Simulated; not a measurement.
# LiH: stress in a strained cell

Aim: deform LiH (equal xx and yy strain of +2 %) and compute stress, forces and field gradients with LAPW, PAW and all-electron datasets made for the crystal.

Program: an electronic-structure code. Level of theory: DFT LDA, scalar-relativistic. These are calculated values, not measurements.

## 1. Starting point

The structure is cubic, space group Fm-3m (No. 225). Conventional cell: a = 4.065 Å, b = 4.065 Å, c = 4.065 Å, α = 90.00°, β = 90.00°, γ = 90.00°. Around Li (site symmetry m-3m) lie 6 H at 2.03 Å. H (site symmetry m-3m) has 6 Li at 2.03 Å as nearest neighbours.

Coordinates:

```cif
data_structure
_symmetry_space_group_name_H-M 'Fm-3m'
_symmetry_Int_Tables_number 225
_cell_length_a 4.0650
_cell_length_b 4.0650
_cell_length_c 4.0650
_cell_angle_alpha 90.000
_cell_angle_beta 90.000
_cell_angle_gamma 90.000
_cell_volume 67.17
loop_
_atom_site_label
_atom_site_type_symbol
_atom_site_symmetry_multiplicity
_atom_site_Wyckoff_symbol
_atom_site_fract_x
_atom_site_fract_y
_atom_site_fract_z
_atom_site_occupancy
Li1 Li 4 a 0.00000 0.00000 0.00000 1
H1 H 4 b 0.50000 0.00000 0.00000 1
```

The file gives the conventional cell by its symmetry; the runs use the cell typed in the input.

Atoms are numbered in the order of the input: Li1, H2.

## 2. After the deformation

Space group Fm-3m before, I4/mmm after.

## 3. All-electron LAPW

Input file input.yaml:

```yaml
crystal:
  lattice:
    - [0.0, 2.07315, 2.0325]
    - [2.07315, 0.0, 2.0325]
    - [2.07315, 2.07315, 0.0]
  atoms:
    - { symbol: Li, position: [0.0, 0.0, 0.0] }
    - { symbol: H, position: [0.5, 0.5, 0.5] }
kpoints:
  mp_grid: { grid: [11, 11, 11] }
  band_path:
    path:
      - [0.0, 0.0, 0.0]
      - [0.0, 0.5, 0.5]
      - [0.25, 0.75, 0.5]
      - [0.0, 0.5, 0.0]
      - [0.0, 0.0, 0.0]
      - [0.5, 0.5, 0.0]
      - [0.38005, 0.61995, 0.0]
      - [-0.38005, 0.38005, 0.0]
      - [0.0, 0.0, 0.0]
    npoints: 5
scf:
  occupations: { method: fermi_dirac, width: 0.03 }
hamiltonian:
  xc: lda
  pseudopotentials: { kind: all_electron, lapw: { basis_error: 0.001 } }
output:
  forces: true
  stress: true
  eigenvalues: true
```

Command:

```console
$ dft run input.yaml --threads 1 --pin off --max-ram 3072MiB --backend cpu --events-out ev --progress --plain --runs-dir out
```

Log, shortened:

```text
LAPW: plane waves up to 6.767 Å⁻¹, error target 1.0e-3 eV per atom; small_component_spin mean_spin; H in spheres of 0.938 Å, 1 of its electrons in bands, Dirac shells []; Li in spheres of 1.094 Å, 3 of its electrons in bands, Dirac shells []
[...]
Pseudopotentials: kind: all_electron
Pseudopotential: Li, LAPW, valence charge 3, Koelling and Harmon's equation, gaussian nucleus
Pseudopotential: H, LAPW, valence charge 1, Koelling and Harmon's equation, gaussian nucleus
Functional definition: SPW92
[...]
Crystal: 2 atoms, lattice volume = 17.471 Å³
Basis set: ecut = 174.46038847467983 eV, 89 PW (Γ), exchange–correlation at level 2
Bands: 6, of which v1, the nominal top of the filled ones, is band 2 counted from 1 (1 counted from 0)
Symmetry: 16 space group operations
Space group: I4/mmm (ITA 139), of the structure as read, at distance tolerance 2.6e-5 Å
k-points: 126 of 1331
[...]
SCF iter   1: F=—  HF=-218.417750 eV  |F-HF|=—  |Δ(HF+E_count)|=         —  Δρ=4.31e-2  dr2=3.48e-1  ethr=8.69e-3  ⟨swp⟩=2.0  Hψ=6003  notcnv=0
[...]
SCF iter   5: F=-218.176094 eV  HF=-218.176094 eV  |F-HF|=1.03e-9  |Δ(HF+E_count)|=   7.83e-7  Δρ=1.41e-6  dr2=2.13e-10  ethr=6.78e-8  ⟨swp⟩=2.0  Hψ=1764  notcnv=0
[...]
NSCF: frozen V_eff on 41 k-points
SCF converged after 5 iterations
Free energy (F): -218.176094 eV
[...]
E sigma→0 (E₀):  -218.176094 eV
Fermi energy:    1.560956 eV
[...]
--- Forces (eV/Å), atoms counted from 1 ---
  atom   1  Li    -0.00000000     0.00000000    -0.00000000
  atom   2  H      0.00000000     0.00000000    -0.00000000
[...]
--- Stress (GPa, compression-positive) ---
       -5.211584       0.000000       0.000000
        0.000000      -5.211584       0.000000
        0.000000       0.000000      -4.174481
  P = ⅓ Tr σ = -4.8659 GPa (-48.659 kbar)
--- Band table (eV; the first three rows and the last of 126) ---
  k-point 0: bands = ["-43.3612", "-5.0810", "15.2637", "16.6795", "16.8398", "16.8398"]
[...]
```

Wall time 2.2 s (1 thread of Intel Xeon 6975P-C (Granite Rapids), shared host); peak memory 0.27 GiB.

In short: pressure -4.87 GPa; gap 2.50 eV, indirect from M to X.

## 4. PAW on the default files

Input file input.yaml:

```yaml
crystal:
  lattice:
    - [0.0, 2.07315, 2.0325]
    - [2.07315, 0.0, 2.0325]
    - [2.07315, 2.07315, 0.0]
  atoms:
    - { symbol: Li, position: [0.0, 0.0, 0.0] }
    - { symbol: H, position: [0.5, 0.5, 0.5] }
kpoints:
  mp_grid: { grid: [11, 11, 11] }
scf:
  occupations: { method: fermi_dirac, width: 0.03 }
hamiltonian:
  xc: lda
  pseudopotentials: { kind: paw }
output:
  forces: true
  stress: true
  eigenvalues: true
  efg: { contact_densities: true }
  write_density: true
  write_potential: true
  elf: true
  volumetric_format: npy
```

Command:

```console
$ dft run input.yaml --threads 1 --pin off --max-ram 3072MiB --backend cpu --events-out ev --progress --plain --runs-dir out
```

Log:

```text
Engine: dft
Pseudopotentials: kind: paw
Pseudopotential: Li, paw, valence charge 3, recommended cutoff 420 eV (normal)
Pseudopotential: H, paw, valence charge 1, recommended cutoff 420 eV (normal)
Functional definition: SPW92
  exchange = slater_x
  correlation = pw_c
Crystal: 2 atoms, lattice volume = 17.471 Å³
Basis set: ecut = 420 eV, 331 PW (Γ)
Bands: 6, of which v1, the nominal top of the filled ones, is band 2 counted from 1 (1 counted from 0)
Symmetry: 16 space group operations
Space group: I4/mmm (ITA 139), of the structure as read, at distance tolerance 2.6e-5 Å
k-points: 126 of 1331
Non-local potential: Li, projectors of the file, l = 0: 3, l = 1: 2, l = 2: 1
Non-local potential: H, projectors of the file, l = 0: 2, l = 1: 1
PAW form: soft (Blöchl's): semilocal exchange-correlation on the pseudo side does not see the compensation charge
PAW one-centre angular grid: Li, 110 points (default); XC on 64 Gauss nodes
PAW one-centre angular grid: H, 110 points (default); XC on 64 Gauss nodes
Initial density: superposition of atomic densities (neutral atoms: chi_scale 0, normalization atom), corrected by the library's trained network
Initial wavefunctions: pseudopotential atomic-orbital guess
Functional: x = slater, c = lda
SCF iter   1: F=—  HF=-218.180791 eV  |F-HF|=—  |Δ(HF+E_count)|=         —  Δρ=1.19e-2  dr2=1.66e-2  ethr=1.77e-3  ⟨swp⟩=4.1  Hψ=6068  notcnv=0
preconditioner: auto → none  [insulator: Δε(μ)=2.556 eV  Ē_g=13.149 eV  σ=0.030 eV  W_gap=1.00  n_scr=0 (ndim 8)  ℏωp=12.6 eV  f_vac=0.000  D(μ)=0.00/eV (n_scr^D=0)  ε∞_Penn≈1.9]
SCF iter   2: F=—  HF=-218.171560 eV  |F-HF|=—  |Δ(HF+E_count)|=   9.23e-3  Δρ=4.05e-3  dr2=1.75e-3  ethr=4.16e-4  ⟨swp⟩=1.8  Hψ=1947  notcnv=0
SCF iter   3: F=—  HF=-218.170222 eV  |F-HF|=—  |Δ(HF+E_count)|=   1.34e-3  Δρ=1.73e-4  dr2=2.90e-6  ethr=4.36e-5  ⟨swp⟩=2.6  Hψ=1407  notcnv=0
SCF iter   4: F=—  HF=-218.170220 eV  |F-HF|=—  |Δ(HF+E_count)|=   1.61e-6  Δρ=2.11e-5  dr2=5.75e-8  ethr=7.25e-8  ⟨swp⟩=2.8  Hψ=1002  notcnv=0
iter 5 did not close the SCF: its close was put off for the readings that it lacked (scf_convergence_deferred on its scf_iter line)
SCF iter   5: F=-218.170220 eV  HF=-218.170220 eV  |F-HF|=2.46e-10  |Δ(HF+E_count)|=   8.90e-9  Δρ=3.85e-6  dr2=2.06e-9  ethr=1.44e-9  ⟨swp⟩=1.4  Hψ=804  notcnv=0
SCF iter   6: F=-218.170220 eV  HF=-218.170220 eV  |F-HF|=5.68e-13  |Δ(HF+E_count)|=  2.37e-11  Δρ=3.99e-7  dr2=2.17e-11  ethr=5.16e-11  ⟨swp⟩=3.3  Hψ=2497  notcnv=0
SCF 1 converged in 6 iterations: F = -218.170220 eV  dr2 = 2.17e-11
SCF converged after 6 iterations
Free energy (F): -218.170220 eV
Harris-Foulkes:  -218.170220 eV  (|F-HF|=5.68e-13)
Internal energy: -218.170220 eV  (E = F + TS)
E sigma→0 (E₀):  -218.170220 eV
Fermi energy:    1.690128 eV
--- Per-component energies (eV) ---
  E_band       = -90.253975
  E_kinetic    = 34.767493
  E_local      = -126.641037  (includes V_loc(G=0)·N_el)
  E_nonlocal   = -31.733137
  E_hartree    = 35.357776
  E_xc         = -19.427948
  E_vxc        = -25.341074  (∫ρ·V_xc dr)
  E_paw        = -18.930719  (= ΣΔE_a)
  E_vpaw       = -12.020695  (= ΣTr[D̂ρ^β])
  E_aug_tail   = -0.001071  (compensation charges beyond the density's cutoff)
  E_ewald      = -91.561576
  E_smearing   = -0.000000  (= −TS)
  E_closure    = 0.000000  (closes the sum)
  Σ components = -218.170220   (vs F -218.170220, Δ=0.00e0)
--- Forces (eV/Å), atoms counted from 1 ---
  atom   1  Li    -0.00000000     0.00000000     0.00000000
  atom   2  H      0.00000000     0.00000000    -0.00000000
  max |Σ_I F_I| component: 3.94e-31 eV/Å
--- Stress (GPa, compression-positive) ---
       -5.232042       0.000000       0.000000
        0.000000      -5.232042       0.000000
        0.000000      -0.000000      -4.192805
  P = ⅓ Tr σ = -4.8856 GPa (-48.856 kbar)
--- PAW observables at the nuclei: V_zz in 10²¹ V/m², potentials from the cell's mean, atoms counted from 1 ---
  atom   1  Li V_zz =    -0.017076   η = 0.0000   by run symmetry: allowed
            electrostatic potential = -161.388801 V   contact ρ = 91.312566 e/Å³
  atom   2  H  V_zz =    +0.032986   η = 0.0000   by run symmetry: allowed
            electrostatic potential = -36.000268 V   contact ρ = 2.600687 e/Å³
--- Band table (eV; the first three rows and the last of 126) ---
  k-point 0: bands = ["-43.2028", "-4.9529", "15.3965", "16.8043", "16.9647", "16.9647"]
  k-point 1: bands = ["-43.1997", "-4.8120", "14.2035", "16.1912", "16.5948", "16.6349"]
  k-point 2: bands = ["-43.1915", "-4.3968", "11.4675", "15.1435", "16.0452", "16.1230"]
  k-point 125: bands = ["-43.1510", "0.3534", "3.2942", "9.1567", "10.2668", "14.4880"]
```

Wall time 1.3 s (1 thread of Intel Xeon 6975P-C (Granite Rapids), shared host); peak memory 0.35 GiB.

This run gives: pressure -4.89 GPa; gap on the k mesh 2.69 eV (an odd mesh misses the zone boundary); Vzz Li1 -0.02 (η = 0.00), H2 0.03 (η = 0.00) (10²¹ V/m²).

The fields are shown in the conventional cell of this run's space group, carried over from its grid by interpolation.

Density in a lattice plane of the grid's cell (edges 2.93 and 4.07 Å, at 0.000 of the third edge), which holds Li and H.

Ten even steps from '0' (0.05 e/Å³) to '9' (9.38 e/Å³):
```
752000000000000025
210000000000000001
000000000000000000
000000000000000000
000000000000000000
000000000000000000
000000000000000000
000000000000000000
110000000000000001
110000000000000001
110000000000000001
000000000000000000
000000000000000000
000000000000000000
000000000000000000
000000000000000000
000000000000000000
210000000000000001
752000000000000025
974100000000000147
```
Columns run along the first of these edges and rows up along the second, over one cell in 18 and 20 even steps from the bottom left corner. Atoms in the plane (fractional): Li at (0.00, 0.00), H at (0.00, 0.50).

ELF in the same plane.

Ten even steps from '0' (0.02) to '9' (1.00):
```
998400000100000489
874100000000000147
100000000000000000
000000000000000000
333321100000112333
998864210001246889
999986421012468999
999998631013689999
999999731113799999
999999741114799999
999999731113799999
999998631013689999
999986421012468999
998864210001246889
333321100000112333
000000000000000000
100000000000000000
874100000000000147
998400000100000489
999510001110001599
```
Columns run along the first of these edges and rows up along the second, over one cell in 18 and 20 even steps from the bottom left corner. Atoms in the plane (fractional): Li at (0.00, 0.00), H at (0.00, 0.50).

Both are smooth fields of the valence electrons: close to the nuclei they are not physical.

The highest ELF values outside the cores: 1.00 at H.

## 5. All-electron PAW on datasets made for the crystal

Edit input.yaml of step 4 so:

```diff
@@ -14,3 +14,3 @@
   xc: lda
-  pseudopotentials: { kind: paw }
+  pseudopotentials: { kind: all_electron, datasets: crystal }
 output:
@@ -20,5 +20 @@
   efg: { contact_densities: true }
-  write_density: true
-  write_potential: true
-  elf: true
-  volumetric_format: npy
```

Command:

```console
$ dft run input.yaml --threads 1 --pin off --max-ram 3072MiB --backend cpu --events-out ev --progress --plain --runs-dir out
```

Log, shortened:

```text
[...]
Pseudopotentials: kind: all_electron
Pseudopotential: Li, paw, valence charge 3, recommended cutoff 200 eV (normal), Koelling and Harmon's equation, gaussian nucleus
Pseudopotential: H, paw, valence charge 1, recommended cutoff 200 eV (normal), Koelling and Harmon's equation, gaussian nucleus
Functional definition: SPW92
[...]
Crystal: 2 atoms, lattice volume = 17.471 Å³
Basis set: ecut = 200 eV, 113 PW (Γ)
Bands: 5, of which v1, the nominal top of the filled ones, is band 1 counted from 1 (0 counted from 0)
Symmetry: 16 space group operations
Space group: I4/mmm (ITA 139), of the structure as read, at distance tolerance 2.6e-5 Å
k-points: 126 of 1331
[...]
SCF iter   1: F=—  HF=-218.366841 eV  |F-HF|=—  |Δ(HF+E_count)|=         —  Δρ=5.47e-2  dr2=5.32e-1  ethr=2.57e-2  ⟨swp⟩=2.0  Hψ=4144  notcnv=0
[...]
--- Forces (eV/Å), atoms counted from 1 ---
  atom   1  Li    -0.00000000     0.00000000     0.00000000
  atom   2  H      0.00000000     0.00000000     0.00000000
[...]
--- Stress (GPa, compression-positive) ---
       -5.212739       0.000000       0.000000
        0.000000      -5.212739       0.000000
        0.000000       0.000000      -4.177400
  P = ⅓ Tr σ = -4.8676 GPa (-48.676 kbar)
  It holds what live shells' own plane waves past their cutoff add
--- PAW observables at the nuclei: V_zz in 10²¹ V/m², potentials from the cell's mean, atoms counted from 1 ---
  atom   1  Li V_zz =    -0.018221   η = 0.0000   by run symmetry: allowed
            electrostatic potential = -161.042805 V   contact ρ = 91.319071 e/Å³
  atom   2  H  V_zz =    +0.028696   η = 0.0000   by run symmetry: allowed
            electrostatic potential = -36.009330 V   contact ρ = 2.605277 e/Å³
--- Band table (eV; the first three rows and the last of 126) ---
  k-point 0: bands = ["-5.0810", "15.2632", "16.6794"]
[...]
```

It took 2.5 s on 1 thread of Intel Xeon 6975P-C (Granite Rapids), shared host; peak memory 0.39 GiB.

This run gives: pressure -4.87 GPa; gap on the k mesh 2.70 eV (an odd mesh misses the zone boundary); Vzz Li1 -0.02 (η = 0.00), H2 0.03 (η = 0.00) (10²¹ V/m²).

## 6. Stress and forces compared

Stress (GPa, compression positive):

| method | xx | yy | zz | yz | xz | xy |
| --- | --- | --- | --- | --- | --- | --- |
| LAPW | -5.21 | -5.21 | -4.17 | 0.00 | 0.00 | 0.00 |
| PAW | -5.23 | -5.23 | -4.19 | 0.00 | 0.00 | 0.00 |
| crystal datasets | -5.21 | -5.21 | -4.18 | 0.00 | 0.00 | 0.00 |

| method | pressure (GPa) | gap on the k mesh (eV) | Vzz Li1 (10²¹ V/m²) | Vzz H2 (10²¹ V/m²) | SCF cycles, all passes |
| --- | --- | --- | --- | --- | --- |
| LAPW | -4.87 | 2.70 | – | – | 5 |
| PAW | -4.89 | 2.69 | -0.02 | 0.03 | 6 |
| crystal datasets | -4.87 | 2.70 | -0.02 | 0.03 | 6 |

## 7. Results

| quantity | value |
| --- | --- |
| pressure | LAPW -4.87, PAW -4.89, crystal datasets -4.87 GPa |
| largest shear or deviatoric stress (LAPW) | 0.69 GPa |

In words: The largest part of the stress beyond the pressure is 0.69 GPa in size, in the zz component; the atoms are carried along and not relaxed. No run of the undeformed cell stands beside it, so the pressure holds what the given cell had before the change. PAW: stress within 0.02 GPa of LAPW. Crystal datasets: stress within 0.01 GPa of LAPW.
